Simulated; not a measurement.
**C5HF7: single points with varied inputs**

Aim: run C5HF7 under a spread of inputs, and see what each costs and gives.

Method: the settings change from run to run; program: unnamed code, Gaussian basis.

## Step 1: The relaxed structure

The structure was relaxed beforehand with PBE0-D4 in a triple-zeta def2 set.

SMILES `FC1=C(F)C(F)(F)C(F)(F)C1F`, 13 atoms, charge 0, spin multiplicity 1.

Atoms are counted from 1 here; the program's logs count them from 0.

Bond lengths: F1–C2 1.313 Å, C2–C3 1.328 Å, C2–C11 1.486 Å, C3–F4 1.312 Å, C3–C5 1.488 Å, C5–F6 1.342 Å, C5–F7 1.350 Å, C5–C8 1.565 Å, C8–F9 1.335 Å, C8–F10 1.341 Å, C8–C11 1.548 Å, C11–F12 1.366 Å, C11–H13 1.095 Å. Angles: F1–C2–C3 126.1°, F1–C2–C11 120.0°, C3–C2–C11 113.9°, C2–C3–F4 127.1°, C2–C3–C5 112.2°, F4–C3–C5 120.5°, C3–C5–F6 112.9°, C3–C5–F7 111.4°, C3–C5–C8 103.1°, F6–C5–F7 107.0°, F6–C5–C8 111.9°, F7–C5–C8 110.6°, C5–C8–F9 109.5°, C5–C8–F10 110.9°, C5–C8–C11 106.4°, F9–C8–F10 108.4°, F9–C8–C11 110.0°, F10–C8–C11 111.5° and more.

As a file:

```xyz
13

F    -1.34097   -2.21789   -0.59117
C    -0.72044   -1.08528   -0.35695
C    -0.94744    0.07190   -0.96693
F    -1.81486    0.30686   -1.92289
C    -0.01983    1.14109   -0.50771
F    -0.65756    2.26549   -0.14725
F     0.86063    1.47786   -1.47365
C     0.71818    0.47453    0.70026
F     0.26495    0.99527    1.84320
F     2.04023    0.68988    0.63133
C     0.38417   -1.03523    0.63635
F    -0.01003   -1.51529    1.85245
H     1.26337   -1.60400    0.31768
```

## Step 2: wB97M-V/def2-TZVP

This run has atoms shaken by 0.08 Å.

The input, in.yaml:

```yaml
crystal:
  periodic: [false, false, false]
  atoms:
    - {symbol: F, position_ang: [-1.280560, -2.028069, -0.558330]}
    - {symbol: C, position_ang: [-0.726827, -0.953323, -0.437057]}
    - {symbol: C, position_ang: [-1.122506, -0.000553, -0.871873]}
    - {symbol: F, position_ang: [-1.872286, 0.395308, -1.936166]}
    - {symbol: C, position_ang: [-0.210679, 1.113505, -0.483899]}
    - {symbol: F, position_ang: [-0.777662, 2.163687, -0.103249]}
    - {symbol: F, position_ang: [0.843689, 1.450956, -1.424947]}
    - {symbol: C, position_ang: [0.847880, 0.517301, 0.850507]}
    - {symbol: F, position_ang: [0.350508, 1.086515, 1.926885]}
    - {symbol: F, position_ang: [2.021381, 0.735899, 0.527147]}
    - {symbol: C, position_ang: [0.345708, -1.007255, 0.632555]}
    - {symbol: F, position_ang: [-0.110516, -1.539323, 1.651105]}
    - {symbol: H, position_ang: [1.218558, -1.607971, 0.332433]}
basis:
  gaussian: {orbitals: def2-TZVP}
hamiltonian: {xc: {name: wB97M-V}}
```

Started as:

```console
> dft run in.yaml --threads 4 --pin off --events-out ev --progress --plain --max-ram 66560MiB --backend cuda --devices 0, --max-vram 37GiB
```

What it wrote, cut to the lines that bear on the results:

```text
Functional definition: wB97M-V
  name "wB97M-V"
  cite "Mardirossian & Head-Gordon, J. Chem. Phys. 144, 214110 (2016) doi:10.1063/1.4952647"
  cite "Becke, J. Chem. Phys. 107, 8554 (1997) doi:10.1063/1.475007"
  cite "Vydrov & Van Voorhis, J. Chem. Phys. 133, 244103 (2010) doi:10.1063/1.3521275"
  # Of w^i u^j: cxij and so on, Table III.
[...]
  gx(w, u) = 1 - cx + cx01*u + cx10*w
  gss(w, u) = css00 + css04*u^4 + css10*w + css20*w^2 + css43*w^4*u^3
  gos(w, u) = cos00 + cos10*w + (cos20 + cos21*u)*w^2 + (cos60 + cos61*u)*w^6
[...]
      + integral(e_c_pw_mod_opposite_spin*gos(b97_w_opposite, b97_u_opposite)) + vv10(b, c)
2036 factors; their error is unknown
404 factors; integrals over basis functions are off by at most 2.5e-6 eV
[...]
mean field -24217.51331845 eV, -889.9771992329 hartree, gradient 1.9e-5 eV, S^2 0.000000; 0 other end points of the search recorded, 0 dependent functions left out
reference -24217.51335441 eV, -889.9772005546 hartree; 47, 47 occupied and 331, 331 virtual orbitals, 2036 factors
Total energy: -24217.51335441 eV, -889.9772005546 hartree
```

Wall time 5 s (1 × H100 (card shared with other runs) with 4 threads of AMD EPYC 7R13, shared host); peak host memory 0.99 GiB.

## Step 3: r2SCANh/x2c-TZVPPall

Set apart from the defaults: charge +1, multiplicity 2, coordinates scaled by 1.05, D4 dispersion.

The input, in.yaml:

```yaml
crystal:
  periodic: [false, false, false]
  atoms:
    - {symbol: F, position_ang: [-1.408014, -2.328789, -0.620729]}
    - {symbol: C, position_ang: [-0.756462, -1.139544, -0.374793]}
    - {symbol: C, position_ang: [-0.994814, 0.075500, -1.015277]}
    - {symbol: F, position_ang: [-1.905605, 0.322202, -2.019039]}
    - {symbol: C, position_ang: [-0.020827, 1.198149, -0.533097]}
    - {symbol: F, position_ang: [-0.690439, 2.378762, -0.154617]}
    - {symbol: F, position_ang: [0.903662, 1.551749, -1.547338]}
    - {symbol: C, position_ang: [0.754089, 0.498260, 0.735272]}
    - {symbol: F, position_ang: [0.278196, 1.045038, 1.935360]}
    - {symbol: F, position_ang: [2.142238, 0.724371, 0.662897]}
    - {symbol: C, position_ang: [0.403384, -1.086987, 0.668165]}
    - {symbol: F, position_ang: [-0.010529, -1.591055, 1.945068]}
    - {symbol: H, position_ang: [1.326542, -1.684197, 0.333566]}
basis:
  gaussian: {orbitals: x2c-TZVPPall}
total_charge: 1
magnetization: {spin_polarized: true, initial_magnetization: 1}
hamiltonian: {xc: {name: r2SCANh}, dispersion: d4}
```

Launched as before.

What it wrote, cut to the lines that bear on the results:

```text
Functional definition: r2SCANh
  name "r2SCANh"
  cite "Bursch, Neugebauer, Ehlert & Grimme, J. Chem. Phys. 156, 134105 (2022) doi:10.1063/5.0086040"
  cite "Furness, Kaplan, Ning, Perdew & Sun, J. Phys. Chem. Lett. 11, 8208 (2020) doi:10.1021/acs.jpclett.0c02405"
  cite "Furness, Kaplan, Ning, Perdew & Sun, J. Phys. Chem. Lett. 11, 9248 (2020) doi:10.1021/acs.jpclett.0c03077"
  parent r2scan
[...]
2051 factors; their error is unknown
[...]
mean field -24222.92511951 eV, -890.1760792536 hartree, gradient 3.5e-5 eV, S^2 0.754816; 3 other end points of the search recorded, 0 dependent functions left out
reference -24222.92512742 eV, -890.1760795445 hartree; 47, 46 occupied and 339, 340 virtual orbitals, 2051 factors
Total energy: -24223.01720769 eV, -890.1794634319 hartree
Relativity: scalar
```

Run time: 7.5 s. Hardware: 1 × H100 (card shared with other runs) with 4 threads of AMD EPYC 7R13, shared host; peak host memory 1.1 GiB.

⟨S²⟩ 0.755.

## Step 4: wPBEh/def2-TZVPP

This run has unrestricted orbitals, high accuracy.

The input, in.yaml:

```yaml
crystal:
  periodic: [false, false, false]
  atoms:
    - {symbol: F, position_ang: [-1.340966, -2.217894, -0.591171]}
    - {symbol: C, position_ang: [-0.720440, -1.085280, -0.356946]}
    - {symbol: C, position_ang: [-0.947442, 0.071905, -0.966931]}
    - {symbol: F, position_ang: [-1.814862, 0.306859, -1.922894]}
    - {symbol: C, position_ang: [-0.019835, 1.141094, -0.507712]}
    - {symbol: F, position_ang: [-0.657561, 2.265487, -0.147254]}
    - {symbol: F, position_ang: [0.860630, 1.477856, -1.473655]}
    - {symbol: C, position_ang: [0.718180, 0.474533, 0.700259]}
    - {symbol: F, position_ang: [0.264949, 0.995274, 1.843200]}
    - {symbol: F, position_ang: [2.040227, 0.689878, 0.631330]}
    - {symbol: C, position_ang: [0.384175, -1.035226, 0.636348]}
    - {symbol: F, position_ang: [-0.010027, -1.515290, 1.852446]}
    - {symbol: H, position_ang: [1.263373, -1.603997, 0.317682]}
basis:
  gaussian: {orbitals: def2-TZVPP}
magnetization: {spin_polarized: true, initial_magnetization: 0}
hamiltonian: {xc: {name: wPBEh}}
accuracy: high
```

The command is unchanged.

What it wrote, cut to the lines that bear on the results:

```text
Functional definition: wPBEh
  name "wPBEh"
  cite "Heyd, Scuseria & Ernzerhof, J. Chem. Phys. 118, 8207 (2003) doi:10.1063/1.1564060"
  cite "Krukau, Vydrov, Izmaylov & Scuseria, J. Chem. Phys. 125, 224106 (2006) doi:10.1063/1.2404663"
  cite "Heyd & Scuseria, J. Chem. Phys. 120, 7274 (2004) doi:10.1063/1.1668634"
  cite "Ernzerhof & Perdew, J. Chem. Phys. 109, 3313 (1998) doi:10.1063/1.476928"
  cite "Perdew, Burke & Ernzerhof, Phys. Rev. Lett. 77, 3865 (1996) doi:10.1103/PhysRevLett.77.3865"
  parent pbe
[...]
6811 factors; integrals over basis functions are off by at most 4.2e-8 eV
125 factors; integrals over basis functions are off by at most 1.3e-9 eV
[...]
mean field -24206.48960838 eV, -889.5720853601 hartree, gradient 7.9e-8 eV, S^2 0.000000; 0 other end points of the search recorded, 0 dependent functions left out
reference -24206.48961142 eV, -889.5720854719 hartree; 47, 47 occupied and 339, 339 virtual orbitals, 6811 factors
Total energy: -24206.48961142 eV, -889.5720854719 hartree
```

Run time: 17 s. Hardware: 1 × H100 (card shared with other runs) with 4 threads of AMD EPYC 7R13, shared host; peak host memory 1.7 GiB.

⟨S²⟩ 0.000.

## Step 5: BLYP/def2-TZVP

This run has D3(BJ) with three-body dispersion.

Changes to in.yaml since step 4:

```diff
@@ -17,5 +17,3 @@
 basis:
-  gaussian: {orbitals: def2-TZVPP}
-magnetization: {spin_polarized: true, initial_magnetization: 0}
-hamiltonian: {xc: {name: wPBEh}}
-accuracy: high
+  gaussian: {orbitals: def2-TZVP}
+hamiltonian: {xc: {name: BLYP}, dispersion: d3bjatm}
```

Launched as before.

What it wrote:

```text
Functional definition: BLYP
  name "BLYP"
  cite "Becke, Phys. Rev. A 38, 3098 (1988) doi:10.1103/PhysRevA.38.3098"
  cite "Lee, Yang & Parr, Phys. Rev. B 37, 785 (1988) doi:10.1103/PhysRevB.37.785"
  parameter beta = 0.0042
  parameter a = 0.04918
  parameter b = 0.132
  parameter c = 0.2533
  parameter d = 0.349
  exchange = b88_x(beta = beta)
  correlation = lyp_c(a = a, b = b, c = c, d = d)
2036 factors; their error is unknown
mean field evaluation 1: about -24217.9635 eV, gradient 6.5e1 eV
mean field evaluation 2: about -24215.4251 eV, gradient 7.5e1 eV
mean field evaluation 4: about -24224.8990 eV, gradient 5.2e0 eV
mean field evaluation 8: about -24224.9427 eV, gradient 2.9e-1 eV
mean field evaluation 16: about -24224.8850 eV, gradient 1.1e-3 eV
mean field -24224.88498739 eV, -890.2481030698 hartree, gradient 7.4e-5 eV, S^2 0.000000; 0 other end points of the search recorded, 0 dependent functions left out
reference -24224.88529617 eV, -890.2481144172 hartree; 47, 47 occupied and 331, 331 virtual orbitals, 2036 factors
Total energy: -24225.56516499 eV, -890.2730991355 hartree
```

It took 3.6 s on 1 × H100 (card shared with other runs) with 4 threads of AMD EPYC 7R13, shared host; peak host memory 0.86 GiB.

## Step 6: wB97/cc-pVDZ

Changes to in.yaml since step 5:

```diff
@@ -17,3 +17,4 @@
 basis:
-  gaussian: {orbitals: def2-TZVP}
-hamiltonian: {xc: {name: BLYP}, dispersion: d3bjatm}
+  gaussian: {orbitals: cc-pVDZ}
+hamiltonian: {xc: {name: wB97}}
+output: {forces: true}
```

Started as:

```console
> dft run in.yaml --threads 4 --pin off --events-out ev --progress --plain --max-ram 66560MiB --backend cpu
```

What it wrote, cut to the lines that bear on the results:

```text
Functional definition: wB97
  name "wB97"
  cite "Chai & Head-Gordon, J. Chem. Phys. 128, 084106 (2008) doi:10.1063/1.2834918"
  cite "Becke, J. Chem. Phys. 107, 8554 (1997) doi:10.1063/1.475007"
[...]
  # The coefficients of nought are those of the uniform gas.
[...]
      + integral(e_c_pw_opposite_spin*poly(b97_u_opposite, 1, cos1, cos2, cos3, cos4))
1910 factors; their error is unknown
466 factors; integrals over basis functions are off by at most 8.6e-6 eV
[...]
mean field -24215.34773968 eV, -889.8976156812 hartree, gradient 2.6e-5 eV, S^2 0.000000; 0 other end points of the search recorded, 0 dependent functions left out
[...]
reference -24215.34773417 eV, -889.8976154786 hartree; 47, 47 occupied and 126, 126 virtual orbitals, 1910 factors
Total energy: -24215.34773417 eV, -889.8976154786 hartree
[...]
Atom 3 at    -1.814862     0.306859    -1.922894 Å, force    -0.544346     0.174658    -0.590796 eV/Å
Atom 4 at    -0.019835     1.141094    -0.507712 Å, force     0.149626    -0.386474     0.303064 eV/Å
Atom 5 at    -0.657561     2.265487    -0.147254 Å, force    -0.279298     0.421930     0.204868 eV/Å
Atom 6 at     0.860630     1.477856    -1.473655 Å, force     0.368112     0.079095    -0.336911 eV/Å
Atom 7 at     0.718180     0.474533     0.700259 Å, force    -0.325205    -0.270654    -0.483147 eV/Å
Atom 8 at     0.264949     0.995274     1.843200 Å, force    -0.274201     0.220840     0.521021 eV/Å
Atom 9 at     2.040227     0.689878     0.631330 Å, force     0.564723     0.095266    -0.099153 eV/Å
Atom 10 at     0.384175    -1.035226     0.636348 Å, force     0.167987     0.274542    -0.087743 eV/Å
Atom 11 at    -0.010027    -1.515290     1.852446 Å, force    -0.172257    -0.111595     0.433391 eV/Å
Atom 12 at     1.263373    -1.603997     0.317682 Å, force     0.241204    -0.114850    -0.134859 eV/Å
Dipole moment:     0.085458    -0.282562    -0.160306 e Å
```

Wall time 5.5 s (4 threads of AMD EPYC 7R13, shared host); peak memory 0.49 GiB.

Largest force 0.822 eV/Å, dipole 1.61 D.

(Part 1 of 2 ends here.)
